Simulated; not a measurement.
**BRu3: what a guessed cell relaxes into**

Aim: relax a trial structure of BRu3 and see where it ends.

Method: DFT PBE, scalar-relativistic, plane waves, PAW.

**1. Starting point**

Symmetry: Cmmm, No. 65, orthorhombic system. Conventional cell: a = 2.985 Å, b = 4.080 Å, c = 8.204 Å, α = 90.00°, β = 90.00°, γ = 90.00°. B (site symmetry mmm) is surrounded by 6 B at 2.53 to 2.99 Å and 8 Ru at 2.53 to 2.89 Å. Ru (site symmetry mm2) has 10 Ru at 2.53 to 2.99 Å and 4 B at 2.53 to 2.89 Å in its first shell of neighbours. Ru (site symmetry mmm) is surrounded by 14 Ru at 2.53 to 2.99 Å.

As a file:

```cif
data_structure
_symmetry_space_group_name_H-M 'P 1'
_symmetry_Int_Tables_number 1
_cell_length_a 2.5276
_cell_length_b 2.5276
_cell_length_c 8.2036
_cell_angle_alpha 90.000
_cell_angle_beta 90.000
_cell_angle_gamma 107.614
_cell_volume 49.95
loop_
_atom_site_label
_atom_site_type_symbol
_atom_site_fract_x
_atom_site_fract_y
_atom_site_fract_z
_atom_site_occupancy
B1 B 0.00000 0.00000 0.00000 1
Ru1 Ru 0.50000 0.50000 0.75101 1
Ru2 Ru 0.00000 0.00000 0.50000 1
Ru3 Ru 0.50000 0.50000 0.24899 1
```

A structure generator made this guess: species swapped into a database cell of Fe3Ni (Cmmm, No. 65), with Ru on the Fe sites and B on the Ni sites. The dimensions are guesses.

**2. A first look at the guess**

Contents of input.yaml:

```yaml
crystal:
  lattice:
    - [1.49255391, -2.0398528, 0.0]
    - [1.49255391, 2.0398528, 0.0]
    - [0.0, 0.0, 8.20357462]
  atoms:
    - { symbol: B, position: [0.0, 0.0, 0.0] }
    - { symbol: Ru, position: [0.5, 0.5, 0.75100899] }
    - { symbol: Ru, position: [0.0, 0.0, 0.5] }
    - { symbol: Ru, position: [0.5, 0.5, 0.24899101] }
basis:
  ecutwfc: 420
kpoints:
  mp_grid: { grid: [8, 8, 2] }
hamiltonian:
  xc: pbe
scf:
  occupations: { method: gaussian, width: 0.1 }
  lower_state_search: "off"
output:
  forces: true
  stress: true
  eigenvalues: true
```

On the command line:

```bash
> dft run input.yaml --threads 1 --pin off --max-ram 2560MiB --backend cpu --events-out ev --progress --plain --runs-dir out
```

The program printed, shortened:

```text
Warning: RAYON_NUM_THREADS=1 ignored (pool sized by the plan → 1); use --threads N
[...]
Pseudopotentials: kind: paw
Pseudopotential: B, paw, valence charge 3, recommended cutoff 420 eV (normal), B.paw
Pseudopotential: Ru, paw, valence charge 16, recommended cutoff 420 eV (normal), Ru.paw
Functional definition: PBE
[...]
Crystal: 4 atoms, lattice volume = 49.953 Å³
Basis set: ecut = 420 eV, 969 PW (Γ), exchange–correlation on 36×36×120 points (8 copies of the dense FFT grid, shifted against one another)
Bands: 31, of which v1, the nominal top of the filled ones, is band 26 counted from 1 (25 counted from 0)
Symmetry: 8 space group operations
Space group: Cmmm (ITA 65), of the structure as read, at distance tolerance 3.7e-5 Å
k-points: 42 of 128
[...]
SCF iter   1: F=—  HF=-17787.904163 eV  |F-HF|=—  |Δ(HF+E_count)|=         —  Δρ=8.95e-3  dr2=4.20e-2  ethr=1.77e-3  ⟨swp⟩=5.1  Hψ=4700  notcnv=0
[...]
SCF iter   7: F=-17787.900756 eV  HF=-17787.900756 eV  |F-HF|=2.37e-9  |Δ(HF+E_count)|=   2.08e-9  Δρ=5.45e-6  dr2=9.12e-9  ethr=1.96e-10  ⟨swp⟩=5.3  Hψ=4399  notcnv=0
[...]
SCF converged after 7 iterations
Free energy (F): -17787.900756 eV
[...]
E sigma→0 (E₀):  -17787.885681 eV
Entropy (-TS):   -0.030150 eV (-7.537 meV/atom)
Fermi energy:    20.810649 eV
[...]
--- Forces (eV/Å), atoms counted from 1 ---
  atom   1  B      0.00000000     0.00000000     0.00000000
  atom   2  Ru     0.00000000     0.00000000     3.44405324
  atom   3  Ru    -0.00000000     0.00000000     0.00000000
  atom   4  Ru     0.00000000    -0.00000000    -3.44405324
[...]
--- Stress (GPa, compression-positive) ---
       18.815340       0.000000      -0.000000
        0.000000      24.444805       0.000000
       -0.000000       0.000000      -6.562107
  P = ⅓ Tr σ = 12.2327 GPa (122.327 kbar)
--- Band table (eV; the first three rows and the last of 42) ---
[...]
```

It took 3.6 s on 1 thread of Intel Xeon Platinum 8259CL at 2.50GHz (Skylake/Cascade Lake), shared host; peak memory 0.36 GiB.

Read-out: pressure 12.2 GPa, largest force 3.44 eV/Å, gap on this mesh none (metal). A cheap, loose relaxation comes first.

**3. Rough relaxation on the coarse mesh**

input.yaml: that of step 2 with these lines changed.

```diff
@@ -23 +23,6 @@
   eigenvalues: true
+relax:
+  adjacent_minimum: "off"
+  f_tol: 0.04
+  max_steps: 70
+  cell: { stress_tol: 0.4 }
```

On the command line:

```bash
> dft run input.yaml --threads 1 --pin off --max-ram 2560MiB --backend cpu --events-out ev --progress --plain --runs-dir out
```

The program printed:

```text
Warning: RAYON_NUM_THREADS=1 ignored (pool sized by the plan → 1); use --threads N
Engine: dft, x86_64-unknown-linux-gnu
[... 4 set-up lines as earlier in the session ...]
  parameter kappa = 0.804
  parameter beta = 0.06672455060314922
  exchange = pbe_x(kappa = kappa, mu = beta*pi^2/3)
  correlation = pbe_c(beta = beta)
Crystal: 4 atoms, lattice volume = 49.953 Å³
Basis set: ecut = 420 eV, 969 PW (Γ), exchange–correlation on 36×36×120 points (8 copies of the dense FFT grid, shifted against one another)
Bands: 31, of which v1, the nominal top of the filled ones, is band 26 counted from 1 (25 counted from 0)
[... 2 set-up lines as earlier in the session ...]
k-points: 42 of 128
Non-local potential: B, projectors of the file, l = 0: 2, l = 1: 2, l = 2: 1
Non-local potential: Ru, projectors of the file, l = 0: 3, l = 1: 2, l = 2: 2, l = 3: 1
PAW form: soft (Blöchl's): semilocal exchange-correlation on the pseudo side does not see the compensation charge
PAW one-centre angular grid: B, 110 points (default); XC on 64 Gauss nodes
PAW one-centre angular grid: Ru, 590 points (default); XC on 64 Gauss nodes
Initial density: superposition of atomic densities (neutral atoms: chi_scale 0, normalization atom), corrected by the library's trained network
Initial wavefunctions: pseudopotential atomic-orbital guess
Functional: x = pbe(κ = 0.804, μ = 0.2195149727645171), c = pbe(β = 0.06672455060314922)
SCF iter   1: F=—  HF=-17787.904163 eV  |F-HF|=—  |Δ(HF+E_count)|=         —  Δρ=8.95e-3  dr2=4.20e-2  ethr=1.77e-3  ⟨swp⟩=5.1  Hψ=4700  notcnv=0
preconditioner: auto → Kerker (q_TF=auto, 2.738 Å⁻¹)  [metal: Δε(μ)=0.032 eV  Ē_g=5.131 eV  σ=0.100 eV  W_gap=0.18  n_scr=18 (ndim 8)  ℏωp=27.3 eV  f_vac=0.000  D(μ)=5.98/eV (n_scr^D=84)]
SCF iter   2: F=—  HF=-17787.901671 eV  |F-HF|=—  |Δ(HF+E_count)|=   2.49e-3  Δρ=4.48e-3  dr2=1.19e-2  ethr=8.23e-5  ⟨swp⟩=1.2  Hψ=1645  notcnv=0
SCF iter   3: F=—  HF=-17787.900798 eV  |F-HF|=—  |Δ(HF+E_count)|=   8.73e-4  Δρ=6.94e-4  dr2=4.65e-4  ethr=2.32e-5  ⟨swp⟩=1.2  Hψ=1297  notcnv=0
SCF iter   4: F=—  HF=-17787.900748 eV  |F-HF|=—  |Δ(HF+E_count)|=   5.03e-5  Δρ=1.70e-4  dr2=1.85e-5  ethr=9.12e-7  ⟨swp⟩=1.9  Hψ=1652  notcnv=0
SCF iter   5: F=—  HF=-17787.900757 eV  |F-HF|=—  |Δ(HF+E_count)|=   8.79e-6  Δρ=5.29e-5  dr2=4.19e-6  ethr=3.63e-8  ⟨swp⟩=2.0  Hψ=1862  notcnv=0
SCF iter   6: F=—  HF=-17787.900756 eV  |F-HF|=—  |Δ(HF+E_count)|=   4.14e-7  Δρ=1.90e-5  dr2=1.20e-7  ethr=8.22e-9  ⟨swp⟩=1.9  Hψ=1521  notcnv=0
SCF iter   7: F=-17787.900756 eV  HF=-17787.900756 eV  |F-HF|=2.43e-9  |Δ(HF+E_count)|=   2.11e-9  Δρ=5.45e-6  dr2=9.17e-9  ethr=1.96e-10  ⟨swp⟩=5.3  Hψ=4397  notcnv=0
SCF 1 converged in 7 iterations: F = -17787.900756 eV  dr2 = 9.17e-9
relax step   1: F+E_penalty+E_count = -17787.90075617 eV  Δ(F+E_penalty+E_count) = +0.000e0 eV  max|allowed force component| = 3.444e0 eV/Å  Δτ_max = 0.0000 Å  P = +12.233 GPa  Ω = 49.953 Å³  (7 SCF iters, dr2 threshold 1.00e-7 eV, accepted)
Crystal: 4 atoms, lattice volume = 50.863 Å³
Basis set: ecut = 420 eV, 997 PW (Γ), exchange–correlation on 36×36×120 points (8 copies of the dense FFT grid, shifted against one another)
Initial density: handed on by an earlier stage of this run
Initial wavefunctions: those handed on with the density
SCF iter   1: F=—  HF=-17789.480579 eV  |F-HF|=—  |Δ(HF+E_count)|=         —  Δρ=3.30e-2  dr2=2.08e0  ethr=3.10e-3  ⟨swp⟩=5.2  Hψ=5342  notcnv=0
preconditioner: auto → Kerker (q_TF=auto, 2.730 Å⁻¹)  [metal: Δε(μ)=0.034 eV  Ē_g=4.992 eV  σ=0.100 eV  W_gap=0.19  n_scr=18 (ndim 8)  ℏωp=27.1 eV  f_vac=0.000  D(μ)=6.15/eV (n_scr^D=74)]
SCF iter   2: F=—  HF=-17789.388151 eV  |F-HF|=—  |Δ(HF+E_count)|=   9.24e-2  Δρ=1.69e-2  dr2=7.21e-1  ethr=3.10e-3  ⟨swp⟩=1.0  Hψ=1638  notcnv=0
SCF iter   3: F=—  HF=-17789.342009 eV  |F-HF|=—  |Δ(HF+E_count)|=   4.61e-2  Δρ=3.07e-3  dr2=2.02e-2  ethr=1.41e-3  ⟨swp⟩=2.0  Hψ=1460  notcnv=0  defer=14
SCF iter   4: F=—  HF=-17789.339599 eV  |F-HF|=—  |Δ(HF+E_count)|=   2.41e-3  Δρ=7.50e-4  dr2=9.04e-4  ethr=3.96e-5  ⟨swp⟩=1.2  Hψ=1492  notcnv=0  defer=18
SCF iter   5: F=—  HF=-17789.339490 eV  |F-HF|=—  |Δ(HF+E_count)|=   1.09e-4  Δρ=2.60e-4  dr2=3.15e-5  ethr=1.77e-6  ⟨swp⟩=2.1  Hψ=2090  notcnv=0  defer=18
SCF iter   6: F=—  HF=-17789.339516 eV  |F-HF|=—  |Δ(HF+E_count)|=   2.58e-5  Δρ=8.07e-5  dr2=1.94e-6  ethr=6.18e-8  ⟨swp⟩=2.0  Hψ=1874  notcnv=0  defer=17
SCF iter   7: F=-17789.339516 eV  HF=-17789.339516 eV  |F-HF|=1.22e-7  |Δ(HF+E_count)|=   7.91e-9  Δρ=2.48e-5  dr2=2.36e-7  ethr=7.84e-10  ⟨swp⟩=6.4  Hψ=5548  notcnv=0
SCF 2 converged in 7 iterations: F = -17789.339516 eV  dr2 = 2.36e-7
relax step   2: F+E_penalty+E_count = -17789.33951613 eV  Δ(F+E_penalty+E_count) = -1.439e0 eV  max|allowed force component| = 2.254e0 eV/Å  Δτ_max = 0.1949 Å  P = -5.706 GPa  Ω = 50.863 Å³  energy of the carried Pulay correction = -5.948e-4 eV  (7 SCF iters, dr2 threshold 4.00e-7 eV, accepted)
Crystal: 4 atoms, lattice volume = 48.451 Å³
Basis set: ecut = 420 eV, 951 PW (Γ), exchange–correlation on 36×36×120 points (8 copies of the dense FFT grid, shifted against one another)
SCF iter   1: F=—  HF=-17790.702520 eV  |F-HF|=—  |Δ(HF+E_count)|=         —  Δρ=4.63e-2  dr2=3.41e0  ethr=3.10e-3  ⟨swp⟩=5.4  Hψ=5104  notcnv=0
preconditioner: auto → Kerker (q_TF=auto, 2.752 Å⁻¹)  [metal: Δε(μ)=0.024 eV  Ē_g=5.473 eV  σ=0.100 eV  W_gap=0.14  n_scr=18 (ndim 8)  ℏωp=27.7 eV  f_vac=0.000  D(μ)=4.87/eV (n_scr^D=62)]
SCF iter   2: F=—  HF=-17790.489443 eV  |F-HF|=—  |Δ(HF+E_count)|=   2.13e-1  Δρ=2.37e-2  dr2=1.14e0  ethr=3.10e-3  ⟨swp⟩=1.8  Hψ=1688  notcnv=0  defer=23
SCF iter   3: F=—  HF=-17790.384154 eV  |F-HF|=—  |Δ(HF+E_count)|=   1.05e-1  Δρ=3.93e-3  dr2=3.47e-2  ethr=2.24e-3  ⟨swp⟩=2.0  Hψ=1840  notcnv=0  defer=25
SCF iter   4: F=—  HF=-17790.380199 eV  |F-HF|=—  |Δ(HF+E_count)|=   3.96e-3  Δρ=1.06e-3  dr2=1.79e-3  ethr=6.80e-5  ⟨swp⟩=1.3  Hψ=1625  notcnv=0  defer=26
SCF iter   5: F=—  HF=-17790.380047 eV  |F-HF|=—  |Δ(HF+E_count)|=   1.52e-4  Δρ=3.61e-4  dr2=5.52e-5  ethr=3.51e-6  ⟨swp⟩=2.2  Hψ=1966  notcnv=0  defer=26
SCF iter   6: F=—  HF=-17790.380049 eV  |F-HF|=—  |Δ(HF+E_count)|=   1.75e-6  Δρ=7.26e-5  dr2=1.80e-6  ethr=1.08e-7  ⟨swp⟩=2.0  Hψ=2055  notcnv=0  defer=26
SCF iter   7: F=-17790.380049 eV  HF=-17790.380049 eV  |F-HF|=6.78e-8  |Δ(HF+E_count)|=   1.69e-8  Δρ=2.06e-5  dr2=1.48e-7  ethr=7.84e-10  ⟨swp⟩=7.4  Hψ=5643  notcnv=0
SCF 3 converged in 7 iterations: F = -17790.380049 eV  dr2 = 1.48e-7
relax step   3: F+E_penalty+E_count = -17790.38004878 eV  Δ(F+E_penalty+E_count) = -1.041e0 eV  max|allowed force component| = 7.797e-1 eV/Å  Δτ_max = 0.1951 Å  P = +4.842 GPa  Ω = 48.451 Å³  energy of the carried Pulay correction = +1.006e-3 eV  (7 SCF iters, dr2 threshold 4.00e-7 eV, accepted)
[... from here on, the SCF cycles and remarks between the steps are left out ...]
relax step   4: F+E_penalty+E_count = -17790.47338340 eV  Δ(F+E_penalty+E_count) = -9.333e-2 eV  max|allowed force component| = 1.293e0 eV/Å  Δτ_max = 0.1038 Å  P = +8.890 GPa  Ω = 48.710 Å³  energy of the carried Pulay correction = +8.303e-4 eV  (7 SCF iters, dr2 threshold 4.00e-7 eV, accepted)
relax step   5: F+E_penalty+E_count = -17790.58114951 eV  Δ(F+E_penalty+E_count) = -1.078e-1 eV  max|allowed force component| = 9.151e-3 eV/Å  Δτ_max = 0.0580 Å  P = -1.940 GPa  Ω = 50.097 Å³  energy of the carried Pulay correction = -9.516e-5 eV  (6 SCF iters, dr2 threshold 4.00e-7 eV, accepted)
relax step   6: F+E_penalty+E_count = -17790.59175433 eV  Δ(F+E_penalty+E_count) = -1.060e-2 eV  max|allowed force component| = 3.700e-2 eV/Å  Δτ_max = 0.0020 Å  P = -0.979 GPa  Ω = 49.978 Å³  energy of the carried Pulay correction = -1.658e-5 eV  (6 SCF iters, dr2 threshold 4.00e-7 eV, accepted)
relax step   7: F+E_penalty+E_count = -17790.59388975 eV  Δ(F+E_penalty+E_count) = -2.135e-3 eV  max|allowed force component| = 8.777e-3 eV/Å  Δτ_max = 0.0048 Å  P = +0.224 GPa  Ω = 49.760 Å³  energy of the carried Pulay correction = +1.276e-4 eV  (6 SCF iters, dr2 threshold 4.00e-7 eV, accepted)
relax step   8: F+E_penalty+E_count = -17790.59393517 eV  Δ(F+E_penalty+E_count) = -4.543e-5 eV  max|allowed force component| = 6.227e-4 eV/Å  Δτ_max = 0.0000 Å  P = +0.004 GPa  Ω = 49.793 Å³  energy of the carried Pulay correction = +1.059e-4 eV  (6 SCF iters, dr2 threshold 4.00e-7 eV, accepted)
relax step   9: F+E_penalty+E_count = -17790.59830184 eV  Δ(F+E_penalty+E_count) = -4.367e-3 eV  max|allowed force component| = 6.181e-4 eV/Å  Δτ_max = 0.0000 Å  P = +0.267 GPa  Ω = 49.793 Å³  stress off target by 6.57e-1 GPa  SCF on the basis re-selected at this cell (its energy is not comparable with the rows above)  (6 SCF iters)
relax step  10: F+E_penalty+E_count = -17790.59842636 eV  Δ(F+E_penalty+E_count) = -1.245e-4 eV  max|allowed force component| = 4.089e-3 eV/Å  Δτ_max = 0.0001 Å  P = -0.018 GPa  Ω = 49.858 Å³  energy of the carried Pulay correction = -3.630e-5 eV  (6 SCF iters, dr2 threshold 4.00e-7 eV, accepted)
iter 1 solved again at ethr=1.11e-7 eV; its pass at ethr=3.10e-3 eV (dr2=5.65e-5 eV) is discarded
SCF iter   1: F=—  HF=-17790.598454 eV  |F-HF|=—  |Δ(HF+E_count)|=         —  Δρ=3.72e-6  dr2=1.22e-9  ethr=1.11e-7  ⟨swp⟩=3.0  Hψ=8317  notcnv=0
eigensolver tolerance schedule: the retry pair's looser diagonalisation over-reported the residual by 46297.07 of it (diagonalisation noise at an unbounded share of the residual, at the tolerance the schedule requests for it); recorded, not acted on — ethr = c·dr2/N_el stays at c = 1.0e-1
SCF iter   2: F=—  HF=-17790.598453 eV  |F-HF|=—  |Δ(HF+E_count)|=   1.10e-6  Δρ=1.98e-6  dr2=4.88e-10  ethr=2.39e-12  ⟨swp⟩=3.0  Hψ=3463  notcnv=0
iter 3 did not close the SCF: its close was put off for the readings that it lacked (scf_convergence_deferred on its scf_iter line)
SCF iter   3: F=-17790.598453 eV  HF=-17790.598453 eV  |F-HF|=2.91e-11  |Δ(HF+E_count)|=  3.20e-10  Δρ=6.49e-7  dr2=5.38e-11  ethr=1.00e-12  ⟨swp⟩=1.0  Hψ=1302  notcnv=0
iter 4 did not close the SCF: its close was put off for the readings that it lacked (scf_convergence_deferred on its scf_iter line)
SCF iter   4: F=-17790.598453 eV  HF=-17790.598453 eV  |F-HF|=3.64e-12  |Δ(HF+E_count)|=  5.09e-11  Δρ=8.53e-8  dr2=4.68e-12  ethr=1.00e-12  ⟨swp⟩=1.0  Hψ=1302  notcnv=0
iter 5 did not close the SCF: its close was put off for the readings that it lacked (scf_convergence_deferred on its scf_iter line)
SCF iter   5: F=-17790.598453 eV  HF=-17790.598453 eV  |F-HF|=0.00e0  |Δ(HF+E_count)|=  3.64e-12  Δρ=2.34e-8  dr2=7.66e-13  ethr=1.00e-12  ⟨swp⟩=1.0  Hψ=1302  notcnv=0
iter 6 did not close the SCF: its close was put off for the readings that it lacked (scf_convergence_deferred on its scf_iter line)
SCF iter   6: F=-17790.598453 eV  HF=-17790.598453 eV  |F-HF|=0.00e0  |Δ(HF+E_count)|=  3.64e-12  Δρ=8.84e-9  dr2=6.95e-14  ethr=1.00e-12  ⟨swp⟩=1.0  Hψ=1302  notcnv=0
SCF iter   7: F=-17790.598453 eV  HF=-17790.598453 eV  |F-HF|=3.64e-12  |Δ(HF+E_count)|=    0.00e0  Δρ=3.51e-9  dr2=3.32e-15  ethr=1.00e-12  ⟨swp⟩=1.0  Hψ=2772  notcnv=0
SCF 11 converged in 7 iterations: F = -17790.598453 eV  dr2 = 3.32e-15
relax step  11: F+E_penalty+E_count = -17790.59845304 eV  Δ(F+E_penalty+E_count) = -2.667e-5 eV  max|allowed force component| = 4.077e-3 eV/Å  Δτ_max = 0.0000 Å  P = -0.018 GPa  Ω = 49.858 Å³  stress off target by 1.01e-1 GPa  SCF on the basis re-selected at this cell (its energy is not comparable with the rows above)  (7 SCF iters)
basis re-selected at this cell: Δ(F+E_penalty+E_count) = -2.667e-5 eV, ΔP = +0.000 GPa vs the last step (what re-selecting the basis moved, of the pressure what is left beyond the Pulay correction that the steps carried, after the strain that the cell walked since its last selection, with what the two solves' SCF thresholds leave and, on support functions, any second-order correction that the steps lacked; it is no measure of the basis error at this ecutwfc). This SCF's stress stands 1.01e-1 GPa from its target on what of the cell is left free (relax.cell.stress_tol is 4.00e-1 GPa) and its largest allowed force component is 4.08e-3 eV/Å (relax.f_tol is 4.00e-2 eV/Å): within both
SCF converged after 7 iterations
Free energy (F): -17790.598453 eV
Harris-Foulkes:  -17790.598453 eV  (|F-HF|=3.64e-12)
Internal energy: -17790.567028 eV  (E = F + TS)
E sigma→0 (E₀):  -17790.582741 eV
Entropy (-TS):   -0.031425 eV (-7.856 meV/atom)
Fermi energy:    20.366019 eV
--- Per-component energies (eV) ---
  E_band       = -255.791837
  E_kinetic    = 1588.705826
  E_local      = -4311.047095  (includes V_loc(G=0)·N_el)
  E_nonlocal   = 1044.065276
  E_hartree    = 1422.666689
  E_xc         = -602.420368
  E_vxc        = -754.000855  (∫ρ·V_xc dr)
  E_paw        = -10461.650748  (= ΣΔE_a)
  E_vpaw       = -668.847841  (= ΣTr[D̂ρ^β])
  E_aug_tail   = -0.000525  (compensation charges beyond the density's cutoff)
  E_ewald      = -6470.886084
  E_smearing   = -0.031425  (= −TS)
  E_closure    = 0.000000  (closes the sum)
  Σ components = -17790.598453   (vs F -17790.598453, Δ=0.00e0)
--- Forces (eV/Å), atoms counted from 1 ---
  atom   1  B      0.00000000     0.00000000     0.00000000
  atom   2  Ru    -0.00000000    -0.00000000    -0.00407726
  atom   3  Ru    -0.00000000    -0.00000000     0.00000000
  atom   4  Ru     0.00000000     0.00000000     0.00407726
  max |Σ_I F_I| component: 1.96e-31 eV/Å
--- Stress (GPa, compression-positive) ---
       -0.016925       0.000000      -0.000000
        0.000000       0.063136       0.000000
       -0.000000       0.000000      -0.101018
  P = ⅓ Tr σ = -0.0183 GPa (-0.183 kbar)
--- Band table (eV; the first three rows and the last of 42) ---
  k-point 0: bands = ["-52.4397", "-52.4195", "-52.3340", "-22.6079", "-22.4792", "-22.2259", "-22.2007", "-22.1119", "-21.9843", "-21.9494", "-21.9418", "-21.8775", "9.7910", "13.6384", "14.4037", "15.2972", "17.2851", "17.3976", "17.7339", "18.1880", "18.2072", "18.2097", "18.6314", "18.7398", "19.0584", "19.2604", "20.4121", "20.6594", "21.0620", "21.5479", "22.0246"]
  k-point 1: bands = ["-52.4336", "-52.4265", "-52.3331", "-22.6661", "-22.3758", "-22.2159", "-22.2114", "-22.1572", "-21.9836", "-21.9478", "-21.9436", "-21.8774", "9.8837", "13.0707", "14.6548", "15.4915", "17.3742", "17.4951", "17.5877", "17.8928", "18.2380", "18.3892", "18.5589", "19.0582", "19.2478", "20.0334", "20.3554", "20.7324", "20.8850", "20.8882", "21.2808"]
  k-point 2: bands = ["-52.4249", "-52.4064", "-52.3230", "-22.5807", "-22.4742", "-22.2961", "-22.2846", "-22.1033", "-22.0574", "-21.9934", "-21.9882", "-21.9180", "10.1276", "14.1664", "14.7560", "15.5879", "16.8489", "17.2012", "17.5013", "17.8703", "18.0179", "18.3003", "18.7188", "18.9749", "19.0903", "19.4496", "20.3748", "20.5536", "20.7916", "21.0776", "24.0826"]
  k-point 41: bands = ["-52.3126", "-52.3085", "-52.2212", "-22.7325", "-22.7169", "-22.5993", "-22.4971", "-22.4413", "-22.4356", "-22.2588", "-22.2007", "-22.0818", "13.1712", "13.6294", "14.0103", "15.3597", "16.3442", "16.5235", "16.7861", "16.9298", "19.1199", "19.1303", "19.6947", "21.4113", "21.9928", "22.1516", "22.1808", "22.3880", "22.4587", "22.5024", "25.7372"]
--- Relaxed structure (9 steps of the walk, 9 accepted, 2 SCFs on fresh bases) ---
  F+E_penalty+E_count = -17790.59845304 eV   max|allowed force component| = 4.077e-3 eV/Å   (the final SCF, on the basis selected at the relaxed cell)
  cell:  # Å, volume = 49.8578 Å³
    - [1.4170499723850287, -2.279369115584407, -6.5930832615912896e-18]
    - [1.4170499723850287, 2.279369115584407, 6.593083261591296e-18]
    - [1.8875956461574322e-32, 2.6515075260497814e-17, 7.717976890422585]
  atoms:
    - { symbol: B, position: [-1.5686653879051328e-35, 1.971902486135649e-35, 4.636507688359277e-69] }
    - { symbol: Ru, position: [0.5, 0.5, 0.8033100866616419] }
    - { symbol: Ru, position: [0.0, 0.0, 0.5] }
    - { symbol: Ru, position: [0.5, 0.5, 0.1966899133383583] }
```

It took 41 s on 1 thread of Intel Xeon Platinum 8259CL at 2.50GHz (Skylake/Cascade Lake), shared host; peak memory 0.39 GiB.

Relaxation path:

```
step  E - E(step 1) (eV/cell)  largest force component (eV/Å)  pressure (GPa)  volume (Å³)
   1                   0.0000                          3.4441           12.23        49.95
   2                  -1.4388                          2.2540           -5.71        50.86
   3                  -2.4793                          0.7797            4.84        48.45
   4                  -2.5726                          1.2935            8.89        48.71
   5                  -2.6804                          0.0092           -1.94        50.10
   6                  -2.6910                          0.0370           -0.98        49.98
   7                  -2.6931                          0.0088            0.22        49.76
   8                  -2.6932                          0.0006            0.00        49.79
   9                  -2.6975                          0.0006            0.27        49.79
  10                  -2.6977                          0.0041           -0.02        49.86
  11                  -2.6977                          0.0041           -0.02        49.86
```

Step 1 is the start. Steps 9, 11 each repeat the geometry before them on a plane-wave basis chosen anew, so the energy can jump there without any move.

Lengths and angles in the start's conventional setting:

|  | before | after | change |
| --- | --- | --- | --- |
| a (Å) | 2.985 | 2.834 | -5.1 % |
| b (Å) | 4.080 | 4.559 | +11.7 % |
| c (Å) | 8.204 | 7.718 | -5.9 % |
| volume (Å³/atom) | 12.49 | 12.46 | -0.2 % |
| shortest distance (Å) | 2.528 | 2.077 | -17.8 % |
| space group (0.01 Å) | Cmmm | Cmmm | same |

Forces and stress were held to the start's 8 operations: a distortion of lower symmetry was not tested.

(Part 1 of 2 ends here.)
